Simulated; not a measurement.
# GaNH3 (doublet): PBE, r2SCAN, PBE0, B3LYP, wB97M-V over vertical spin and charge gaps and displaced geometries, cc-pVDZ, part 2 of 3

Gaussian basis; cc-pVDZ, all electrons in the functionals. The steps go on from the part before.

## (17) PBE0, charge 1, triplet

in.yaml

```yaml
crystal:
  periodic: [false, false, false]
  atoms:
    - {symbol: N, position_ang: [0.000000, -0.077978, 1.481722]}
    - {symbol: Ga, position_ang: [0.000000, 0.038326, -0.340129]}
    - {symbol: H, position_ang: [0.000000, -0.949104, 1.989085]}
    - {symbol: H, position_ang: [0.000000, 0.715757, 2.099370]}
    - {symbol: H, position_ang: [0.000000, -1.334192, -1.151029]}
basis:
  gaussian: {orbitals: cc-pVDZ}
total_charge: 1
magnetization: {spin_polarized: true, initial_magnetization: 2}
hamiltonian: {xc: {name: PBE0}}
output: {orbitals: {seedname: orbitals}}
```

The run is started by

```sh
> dft run in.yaml --threads 1 --pin off --events-out ev --progress --plain --max-ram 2393MiB
```

What it wrote, shortened:

```text
Functional definition: PBE0
  name "PBE0"
  cite "Adamo & Barone, J. Chem. Phys. 110, 6158 (1999) doi:10.1063/1.478522"
  cite "Perdew, Burke & Ernzerhof, Phys. Rev. Lett. 77, 3865 (1996) doi:10.1103/PhysRevLett.77.3865"
  parent pbe
[...]
587 factors; integrals over basis functions are off by at most 1.4e-3 eV
[...]
mean field -53896.96467496 eV, -1980.6769191302 hartree, gradient 6.4e-5 eV, S^2 2.006080; 4 other end points of the search recorded, 0 dependent functions left out
reference -53896.96470204 eV, -1980.6769201251 hartree; 21, 19 occupied and 35, 37 virtual orbitals, 587 factors
Total energy: -53896.96470204 eV, -1980.6769201251 hartree
```

Run time: 3.6 s. Hardware: 1 thread of Arm Neoverse V2, shared host.

From the report: ⟨S²⟩ of the determinant 2.006 (pure triplet: 2.00).

From charge 0, doublet: +918.4 kJ/mol.

## (18) PBE0, displaced geometry v1

in.yaml

```yaml
crystal:
  periodic: [false, false, false]
  atoms:
    - {symbol: N, position_ang: [0.001908, -0.065237, 1.492466]}
    - {symbol: Ga, position_ang: [0.001074, 0.034924, -0.340538]}
    - {symbol: H, position_ang: [0.049038, -0.893196, 1.946062]}
    - {symbol: H, position_ang: [-0.053739, 0.708851, 2.086150]}
    - {symbol: H, position_ang: [-0.096123, -1.324919, -1.215739]}
basis:
  gaussian: {orbitals: cc-pVDZ}
magnetization: {spin_polarized: true, initial_magnetization: 1}
hamiltonian: {xc: {name: PBE0}}
output: {forces: true, orbitals: {seedname: orbitals}}
```

Same command.

What it wrote:

```text
Functional definition: PBE0
  name "PBE0"
  cite "Adamo & Barone, J. Chem. Phys. 110, 6158 (1999) doi:10.1063/1.478522"
  cite "Perdew, Burke & Ernzerhof, Phys. Rev. Lett. 77, 3865 (1996) doi:10.1103/PhysRevLett.77.3865"
  parent pbe
  parameter a = 0.25
  parameter kappa = 0.804
  parameter beta = 0.06672455060314922
  exchange = (1 - a)*pbe_x(kappa = kappa, mu = beta*pi^2/3) + a*exact_x
  correlation = pbe_c(beta = beta)
587 factors; integrals over basis functions are off by at most 1.3e-3 eV
mean field evaluation 1: about -53899.5598 eV, gradient 4.0e1 eV
mean field evaluation 2: about -53869.9356 eV, gradient 7.6e1 eV
mean field evaluation 4: about -53906.2267 eV, gradient 1.2e0 eV
mean field evaluation 8: about -53906.3053 eV, gradient 3.7e-2 eV
mean field evaluation 16: about -53906.3053 eV, gradient 9.7e-5 eV
mean field -53906.30532654 eV, -1981.0201817442 hartree, gradient 2.9e-5 eV, S^2 0.753528; 0 other end points of the search recorded, 0 dependent functions left out
the calculation of the forces begins
reference -53906.30535249 eV, -1981.0201826979 hartree; 21, 20 occupied and 35, 36 virtual orbitals, 587 factors
Total energy: -53906.30535249 eV, -1981.0201826979 hartree
Atom 0 at     0.001908    -0.065237     1.492466 Å, force    -0.105519     1.865377    -3.303865 eV/Å
Atom 1 at     0.001074     0.034924    -0.340538 Å, force    -0.090478    -0.020479    -0.118325 eV/Å
Atom 2 at     0.049038    -0.893196     1.946062 Å, force     0.155099    -3.455706     2.053534 eV/Å
Atom 3 at    -0.053739     0.708851     2.086150 Å, force    -0.034755     1.441000     1.131807 eV/Å
Atom 4 at    -0.096123    -1.324919    -1.215739 Å, force     0.075653     0.169807     0.236850 eV/Å
Dipole moment:     0.008904     0.010943     0.256213 e Å
```

Run time: 2.4 s. Hardware: 1 thread of Arm Neoverse V2, shared host.

From the report: ⟨S²⟩ of the determinant 0.754 (pure doublet: 0.75).

From charge 0, doublet: +17.2 kJ/mol.

## (19) PBE0, displaced geometry v2

in.yaml

```yaml
crystal:
  periodic: [false, false, false]
  atoms:
    - {symbol: N, position_ang: [0.134850, -0.082363, 1.473058]}
    - {symbol: Ga, position_ang: [-0.030024, 0.042315, -0.337200]}
    - {symbol: H, position_ang: [0.046596, -0.977539, 1.983834]}
    - {symbol: H, position_ang: [0.129705, 0.632052, 2.112333]}
    - {symbol: H, position_ang: [0.026646, -1.437030, -1.240949]}
basis:
  gaussian: {orbitals: cc-pVDZ}
magnetization: {spin_polarized: true, initial_magnetization: 1}
hamiltonian: {xc: {name: PBE0}}
output: {forces: true, orbitals: {seedname: orbitals}}
```

Same command.

What it wrote:

```text
Functional definition: PBE0
  name "PBE0"
  cite "Adamo & Barone, J. Chem. Phys. 110, 6158 (1999) doi:10.1063/1.478522"
  cite "Perdew, Burke & Ernzerhof, Phys. Rev. Lett. 77, 3865 (1996) doi:10.1103/PhysRevLett.77.3865"
  parent pbe
  parameter a = 0.25
  parameter kappa = 0.804
  parameter beta = 0.06672455060314922
  exchange = (1 - a)*pbe_x(kappa = kappa, mu = beta*pi^2/3) + a*exact_x
  correlation = pbe_c(beta = beta)
587 factors; integrals over basis functions are off by at most 1.4e-3 eV
mean field evaluation 1: about -53899.8000 eV, gradient 3.9e1 eV
mean field evaluation 2: about -53870.1937 eV, gradient 7.5e1 eV
mean field evaluation 4: about -53906.2173 eV, gradient 1.3e0 eV
mean field evaluation 8: about -53906.2955 eV, gradient 4.9e-2 eV
mean field evaluation 16: about -53906.2956 eV, gradient 8.1e-5 eV
mean field -53906.29558590 eV, -1981.0198237825 hartree, gradient 8.1e-5 eV, S^2 0.754997; 0 other end points of the search recorded, 0 dependent functions left out
the calculation of the forces begins
reference -53906.29561186 eV, -1981.0198247362 hartree; 21, 20 occupied and 35, 36 virtual orbitals, 587 factors
Total energy: -53906.29561186 eV, -1981.0198247362 hartree
Atom 0 at     0.134850    -0.082363     1.473058 Å, force    -0.056278    -3.121656    -1.185827 eV/Å
Atom 1 at    -0.030024     0.042315    -0.337200 Å, force     0.065794    -0.888393    -0.862589 eV/Å
Atom 2 at     0.046596    -0.977539     1.983834 Å, force     0.106398     0.521892    -0.500809 eV/Å
Atom 3 at     0.129705     0.632052     2.112333 Å, force    -0.043658     2.490504     1.871291 eV/Å
Atom 4 at     0.026646    -1.437030    -1.240949 Å, force    -0.072255     0.997652     0.677934 eV/Å
Dipole moment:    -0.044301     0.049450     0.295715 e Å
```

It took 2.4 s on 1 thread of Arm Neoverse V2, shared host.

From the report: ⟨S²⟩ of the determinant 0.755 (pure doublet: 0.75).

From charge 0, doublet: +18.1 kJ/mol.

## (20) B3LYP, charge 0, doublet

in.yaml

```yaml
crystal:
  periodic: [false, false, false]
  atoms:
    - {symbol: N, position_ang: [0.000000, -0.077978, 1.481722]}
    - {symbol: Ga, position_ang: [0.000000, 0.038326, -0.340129]}
    - {symbol: H, position_ang: [0.000000, -0.949104, 1.989085]}
    - {symbol: H, position_ang: [0.000000, 0.715757, 2.099370]}
    - {symbol: H, position_ang: [0.000000, -1.334192, -1.151029]}
basis:
  gaussian: {orbitals: cc-pVDZ}
magnetization: {spin_polarized: true, initial_magnetization: 1}
hamiltonian: {xc: {name: B3LYP}}
```

Launched as before.

What it wrote, shortened:

```text
Functional definition: B3LYP
  name "B3LYP"
  cite "Stephens, Devlin, Chabalowski & Frisch, J. Phys. Chem. 98, 11623 (1994) doi:10.1021/j100096a001"
  cite "Becke, Phys. Rev. A 38, 3098 (1988) doi:10.1103/PhysRevA.38.3098"
  cite "Lee, Yang & Parr, Phys. Rev. B 37, 785 (1988) doi:10.1103/PhysRevB.37.785"
  cite "Vosko, Wilk & Nusair, Can. J. Phys. 58, 1200 (1980) doi:10.1139/p80-159"
[...]
587 factors; integrals over basis functions are off by at most 1.4e-3 eV
[...]
mean field -53916.58171810 eV, -1981.3978321684 hartree, gradient 7.7e-5 eV, S^2 0.752816; 0 other end points of the search recorded, 0 dependent functions left out
reference -53916.58192551 eV, -1981.3978397905 hartree; 21, 20 occupied and 35, 36 virtual orbitals, 587 factors
Total energy: -53916.58192551 eV, -1981.3978397905 hartree
```

It took 1.9 s on 1 thread of Arm Neoverse V2, shared host.

From the report: ⟨S²⟩ of the determinant 0.753 (pure doublet: 0.75).

## (21) B3LYP, charge 0, quartet

Changes to in.yaml since step 20:

```diff
@@ -10,3 +10,3 @@
   gaussian: {orbitals: cc-pVDZ}
-magnetization: {spin_polarized: true, initial_magnetization: 1}
+magnetization: {spin_polarized: true, initial_magnetization: 3}
 hamiltonian: {xc: {name: B3LYP}}
```

The command is unchanged.

What it wrote, shortened:

```text
Functional definition: B3LYP
  name "B3LYP"
  cite "Stephens, Devlin, Chabalowski & Frisch, J. Phys. Chem. 98, 11623 (1994) doi:10.1021/j100096a001"
  cite "Becke, Phys. Rev. A 38, 3098 (1988) doi:10.1103/PhysRevA.38.3098"
  cite "Lee, Yang & Parr, Phys. Rev. B 37, 785 (1988) doi:10.1103/PhysRevB.37.785"
  cite "Vosko, Wilk & Nusair, Can. J. Phys. 58, 1200 (1980) doi:10.1139/p80-159"
[...]
587 factors; integrals over basis functions are off by at most 1.4e-3 eV
[...]
mean field -53911.89349094 eV, -1981.2255429982 hartree, gradient 3.8e-5 eV, S^2 3.754241; 1 other end points of the search recorded, 0 dependent functions left out
reference -53911.89369829 eV, -1981.2255506183 hartree; 22, 19 occupied and 34, 37 virtual orbitals, 587 factors
Total energy: -53911.89369829 eV, -1981.2255506183 hartree
```

Wall time 2.1 s (1 thread of Arm Neoverse V2, shared host).

From the report: ⟨S²⟩ of the determinant 3.754 (pure quartet: 3.75).

From charge 0, doublet: +452.3 kJ/mol.

## (22) B3LYP, charge 1, singlet

Changes to in.yaml since step 21:

```diff
@@ -10,3 +10,3 @@
   gaussian: {orbitals: cc-pVDZ}
-magnetization: {spin_polarized: true, initial_magnetization: 3}
+total_charge: 1
 hamiltonian: {xc: {name: B3LYP}}
```

Launched as before.

What it wrote, shortened:

```text
Functional definition: B3LYP
  name "B3LYP"
  cite "Stephens, Devlin, Chabalowski & Frisch, J. Phys. Chem. 98, 11623 (1994) doi:10.1021/j100096a001"
  cite "Becke, Phys. Rev. A 38, 3098 (1988) doi:10.1103/PhysRevA.38.3098"
  cite "Lee, Yang & Parr, Phys. Rev. B 37, 785 (1988) doi:10.1103/PhysRevB.37.785"
  cite "Vosko, Wilk & Nusair, Can. J. Phys. 58, 1200 (1980) doi:10.1139/p80-159"
[...]
587 factors; integrals over basis functions are off by at most 1.4e-3 eV
[...]
mean field -53908.60863534 eV, -1981.1048267813 hartree, gradient 5.7e-6 eV, S^2 0.000000; 0 other end points of the search recorded, 0 dependent functions left out
reference -53908.60883494 eV, -1981.1048341165 hartree; 20, 20 occupied and 36, 36 virtual orbitals, 587 factors
Total energy: -53908.60883494 eV, -1981.1048341165 hartree
```

Run time: 1.1 s. Hardware: 1 thread of Arm Neoverse V2, shared host.

From charge 0, doublet: +769.3 kJ/mol.

## (23) B3LYP, charge 1, triplet

Changes to in.yaml since step 22:

```diff
@@ -11,2 +11,3 @@
 total_charge: 1
+magnetization: {spin_polarized: true, initial_magnetization: 2}
 hamiltonian: {xc: {name: B3LYP}}
```

The command is unchanged.

What it wrote, shortened:

```text
Functional definition: B3LYP
  name "B3LYP"
  cite "Stephens, Devlin, Chabalowski & Frisch, J. Phys. Chem. 98, 11623 (1994) doi:10.1021/j100096a001"
  cite "Becke, Phys. Rev. A 38, 3098 (1988) doi:10.1103/PhysRevA.38.3098"
  cite "Lee, Yang & Parr, Phys. Rev. B 37, 785 (1988) doi:10.1103/PhysRevB.37.785"
  cite "Vosko, Wilk & Nusair, Can. J. Phys. 58, 1200 (1980) doi:10.1139/p80-159"
[...]
587 factors; integrals over basis functions are off by at most 1.4e-3 eV
[...]
mean field -53906.97211704 eV, -1981.0446858430 hartree, gradient 2.9e-5 eV, S^2 2.005766; 3 other end points of the search recorded, 0 dependent functions left out
reference -53906.97231735 eV, -1981.0446932043 hartree; 21, 19 occupied and 35, 37 virtual orbitals, 587 factors
Total energy: -53906.97231735 eV, -1981.0446932043 hartree
```

Run time: 3.4 s. Hardware: 1 thread of Arm Neoverse V2, shared host.

From the report: ⟨S²⟩ of the determinant 2.006 (pure triplet: 2.00).

From charge 0, doublet: +927.2 kJ/mol.

## (24) B3LYP, displaced geometry v1

in.yaml

```yaml
crystal:
  periodic: [false, false, false]
  atoms:
    - {symbol: N, position_ang: [0.001908, -0.065237, 1.492466]}
    - {symbol: Ga, position_ang: [0.001074, 0.034924, -0.340538]}
    - {symbol: H, position_ang: [0.049038, -0.893196, 1.946062]}
    - {symbol: H, position_ang: [-0.053739, 0.708851, 2.086150]}
    - {symbol: H, position_ang: [-0.096123, -1.324919, -1.215739]}
basis:
  gaussian: {orbitals: cc-pVDZ}
magnetization: {spin_polarized: true, initial_magnetization: 1}
hamiltonian: {xc: {name: B3LYP}}
```

Same command.

What it wrote, shortened:

```text
Functional definition: B3LYP
  name "B3LYP"
  cite "Stephens, Devlin, Chabalowski & Frisch, J. Phys. Chem. 98, 11623 (1994) doi:10.1021/j100096a001"
  cite "Becke, Phys. Rev. A 38, 3098 (1988) doi:10.1103/PhysRevA.38.3098"
  cite "Lee, Yang & Parr, Phys. Rev. B 37, 785 (1988) doi:10.1103/PhysRevB.37.785"
  cite "Vosko, Wilk & Nusair, Can. J. Phys. 58, 1200 (1980) doi:10.1139/p80-159"
[...]
587 factors; integrals over basis functions are off by at most 1.3e-3 eV
[...]
mean field -53916.40159347 eV, -1981.3912127105 hartree, gradient 1.7e-5 eV, S^2 0.752895; 0 other end points of the search recorded, 0 dependent functions left out
reference -53916.40179906 eV, -1981.3912202658 hartree; 21, 20 occupied and 35, 36 virtual orbitals, 587 factors
Total energy: -53916.40179906 eV, -1981.3912202658 hartree
```

It took 1.9 s on 1 thread of Arm Neoverse V2, shared host.

From the report: ⟨S²⟩ of the determinant 0.753 (pure doublet: 0.75).

From charge 0, doublet: +17.4 kJ/mol.

## (25) B3LYP, displaced geometry v2

in.yaml

```yaml
crystal:
  periodic: [false, false, false]
  atoms:
    - {symbol: N, position_ang: [0.134850, -0.082363, 1.473058]}
    - {symbol: Ga, position_ang: [-0.030024, 0.042315, -0.337200]}
    - {symbol: H, position_ang: [0.046596, -0.977539, 1.983834]}
    - {symbol: H, position_ang: [0.129705, 0.632052, 2.112333]}
    - {symbol: H, position_ang: [0.026646, -1.437030, -1.240949]}
basis:
  gaussian: {orbitals: cc-pVDZ}
magnetization: {spin_polarized: true, initial_magnetization: 1}
hamiltonian: {xc: {name: B3LYP}}
```

Launched as before.

What it wrote, shortened:

```text
Functional definition: B3LYP
  name "B3LYP"
  cite "Stephens, Devlin, Chabalowski & Frisch, J. Phys. Chem. 98, 11623 (1994) doi:10.1021/j100096a001"
  cite "Becke, Phys. Rev. A 38, 3098 (1988) doi:10.1103/PhysRevA.38.3098"
  cite "Lee, Yang & Parr, Phys. Rev. B 37, 785 (1988) doi:10.1103/PhysRevB.37.785"
  cite "Vosko, Wilk & Nusair, Can. J. Phys. 58, 1200 (1980) doi:10.1139/p80-159"
[...]
587 factors; integrals over basis functions are off by at most 1.4e-3 eV
[...]
mean field -53916.41195443 eV, -1981.3915934688 hartree, gradient 2.4e-5 eV, S^2 0.754373; 0 other end points of the search recorded, 0 dependent functions left out
reference -53916.41216200 eV, -1981.3916010966 hartree; 21, 20 occupied and 35, 36 virtual orbitals, 587 factors
Total energy: -53916.41216200 eV, -1981.3916010966 hartree
```

Wall time 1.9 s (1 thread of Arm Neoverse V2, shared host).

From the report: ⟨S²⟩ of the determinant 0.754 (pure doublet: 0.75).

From charge 0, doublet: +16.4 kJ/mol.

## (26) wB97M-V, charge 0, doublet

in.yaml

```yaml
crystal:
  periodic: [false, false, false]
  atoms:
    - {symbol: N, position_ang: [0.000000, -0.077978, 1.481722]}
    - {symbol: Ga, position_ang: [0.000000, 0.038326, -0.340129]}
    - {symbol: H, position_ang: [0.000000, -0.949104, 1.989085]}
    - {symbol: H, position_ang: [0.000000, 0.715757, 2.099370]}
    - {symbol: H, position_ang: [0.000000, -1.334192, -1.151029]}
basis:
  gaussian: {orbitals: cc-pVDZ}
magnetization: {spin_polarized: true, initial_magnetization: 1}
hamiltonian: {xc: {name: wB97M-V}}
output: {orbitals: {seedname: orbitals}}
```

Same command.

What it wrote, shortened:

```text
Functional definition: wB97M-V
  name "wB97M-V"
  cite "Mardirossian & Head-Gordon, J. Chem. Phys. 144, 214110 (2016) doi:10.1063/1.4952647"
  cite "Becke, J. Chem. Phys. 107, 8554 (1997) doi:10.1063/1.475007"
  cite "Vydrov & Van Voorhis, J. Chem. Phys. 133, 244103 (2010) doi:10.1063/1.3521275"
  # Of w^i u^j: cxij and so on, Table III.
[...]
  gx(w, u) = 1 - cx + cx01*u + cx10*w
[...]
587 factors; integrals over basis functions are off by at most 1.4e-3 eV
171 factors; integrals over basis functions are off by at most 5.0e-6 eV
[...]
mean field -53911.51312290 eV, -1981.2115647305 hartree, gradient 8.6e-5 eV, S^2 0.752482; 0 other end points of the search recorded, 0 dependent functions left out
reference -53911.51316197 eV, -1981.2115661662 hartree; 21, 20 occupied and 35, 36 virtual orbitals, 587 factors
Total energy: -53911.51316197 eV, -1981.2115661662 hartree
```

It took 8.5 s on 1 thread of Arm Neoverse V2, shared host.

From the report: ⟨S²⟩ of the determinant 0.752 (pure doublet: 0.75).

## (27) wB97M-V, charge 0, quartet

Changes to in.yaml since step 26:

```diff
@@ -10,3 +10,3 @@
   gaussian: {orbitals: cc-pVDZ}
-magnetization: {spin_polarized: true, initial_magnetization: 1}
+magnetization: {spin_polarized: true, initial_magnetization: 3}
 hamiltonian: {xc: {name: wB97M-V}}
```

Launched as before.

What it wrote, shortened:

```text
Functional definition: wB97M-V
  name "wB97M-V"
  cite "Mardirossian & Head-Gordon, J. Chem. Phys. 144, 214110 (2016) doi:10.1063/1.4952647"
  cite "Becke, J. Chem. Phys. 107, 8554 (1997) doi:10.1063/1.475007"
  cite "Vydrov & Van Voorhis, J. Chem. Phys. 133, 244103 (2010) doi:10.1063/1.3521275"
  # Of w^i u^j: cxij and so on, Table III.
[...]
  gx(w, u) = 1 - cx + cx01*u + cx10*w
[...]
587 factors; integrals over basis functions are off by at most 1.4e-3 eV
171 factors; integrals over basis functions are off by at most 5.0e-6 eV
[...]
mean field -53906.77772871 eV, -1981.0375422038 hartree, gradient 7.3e-5 eV, S^2 3.754221; 1 other end points of the search recorded, 0 dependent functions left out
reference -53906.77776430 eV, -1981.0375435115 hartree; 22, 19 occupied and 34, 37 virtual orbitals, 587 factors
Total energy: -53906.77776430 eV, -1981.0375435115 hartree
```

It took 9 s on 1 thread of Arm Neoverse V2, shared host.

From the report: ⟨S²⟩ of the determinant 3.754 (pure quartet: 3.75).

From charge 0, doublet: +456.9 kJ/mol.

## (28) wB97M-V, charge 1, singlet

Changes to in.yaml since step 27:

```diff
@@ -10,3 +10,3 @@
   gaussian: {orbitals: cc-pVDZ}
-magnetization: {spin_polarized: true, initial_magnetization: 3}
+total_charge: 1
 hamiltonian: {xc: {name: wB97M-V}}
```

The command is unchanged.

What it wrote, shortened:

```text
Functional definition: wB97M-V
  name "wB97M-V"
  cite "Mardirossian & Head-Gordon, J. Chem. Phys. 144, 214110 (2016) doi:10.1063/1.4952647"
  cite "Becke, J. Chem. Phys. 107, 8554 (1997) doi:10.1063/1.475007"
  cite "Vydrov & Van Voorhis, J. Chem. Phys. 133, 244103 (2010) doi:10.1063/1.3521275"
  # Of w^i u^j: cxij and so on, Table III.
[...]
  gx(w, u) = 1 - cx + cx01*u + cx10*w
[...]
587 factors; integrals over basis functions are off by at most 1.4e-3 eV
171 factors; integrals over basis functions are off by at most 5.0e-6 eV
[...]
mean field -53903.65199720 eV, -1980.9226736895 hartree, gradient 7.7e-6 eV, S^2 0.000000; 0 other end points of the search recorded, 0 dependent functions left out
reference -53903.65203838 eV, -1980.9226752027 hartree; 20, 20 occupied and 36, 36 virtual orbitals, 587 factors
Total energy: -53903.65203838 eV, -1980.9226752027 hartree
```

Wall time 4.5 s (1 thread of Arm Neoverse V2, shared host).

From charge 0, doublet: +758.5 kJ/mol.

## (29) wB97M-V, charge 1, triplet

Changes to in.yaml since step 28:

```diff
@@ -11,2 +11,3 @@
 total_charge: 1
+magnetization: {spin_polarized: true, initial_magnetization: 2}
 hamiltonian: {xc: {name: wB97M-V}}
```

Same command.

What it wrote, shortened:

```text
Functional definition: wB97M-V
  name "wB97M-V"
  cite "Mardirossian & Head-Gordon, J. Chem. Phys. 144, 214110 (2016) doi:10.1063/1.4952647"
  cite "Becke, J. Chem. Phys. 107, 8554 (1997) doi:10.1063/1.475007"
  cite "Vydrov & Van Voorhis, J. Chem. Phys. 133, 244103 (2010) doi:10.1063/1.3521275"
  # Of w^i u^j: cxij and so on, Table III.
[...]
  gx(w, u) = 1 - cx + cx01*u + cx10*w
[...]
587 factors; integrals over basis functions are off by at most 1.4e-3 eV
171 factors; integrals over basis functions are off by at most 5.0e-6 eV
[...]
mean field -53901.93101733 eV, -1980.8594288459 hartree, gradient 2.1e-5 eV, S^2 2.005767; 2 other end points of the search recorded, 0 dependent functions left out
reference -53901.93105573 eV, -1980.8594302571 hartree; 21, 19 occupied and 35, 37 virtual orbitals, 587 factors
Total energy: -53901.93105573 eV, -1980.8594302571 hartree
```

Wall time 16 s (1 thread of Arm Neoverse V2, shared host).

From the report: ⟨S²⟩ of the determinant 2.006 (pure triplet: 2.00).

From charge 0, doublet: +924.5 kJ/mol.

(Continued in part 3 of 3.)
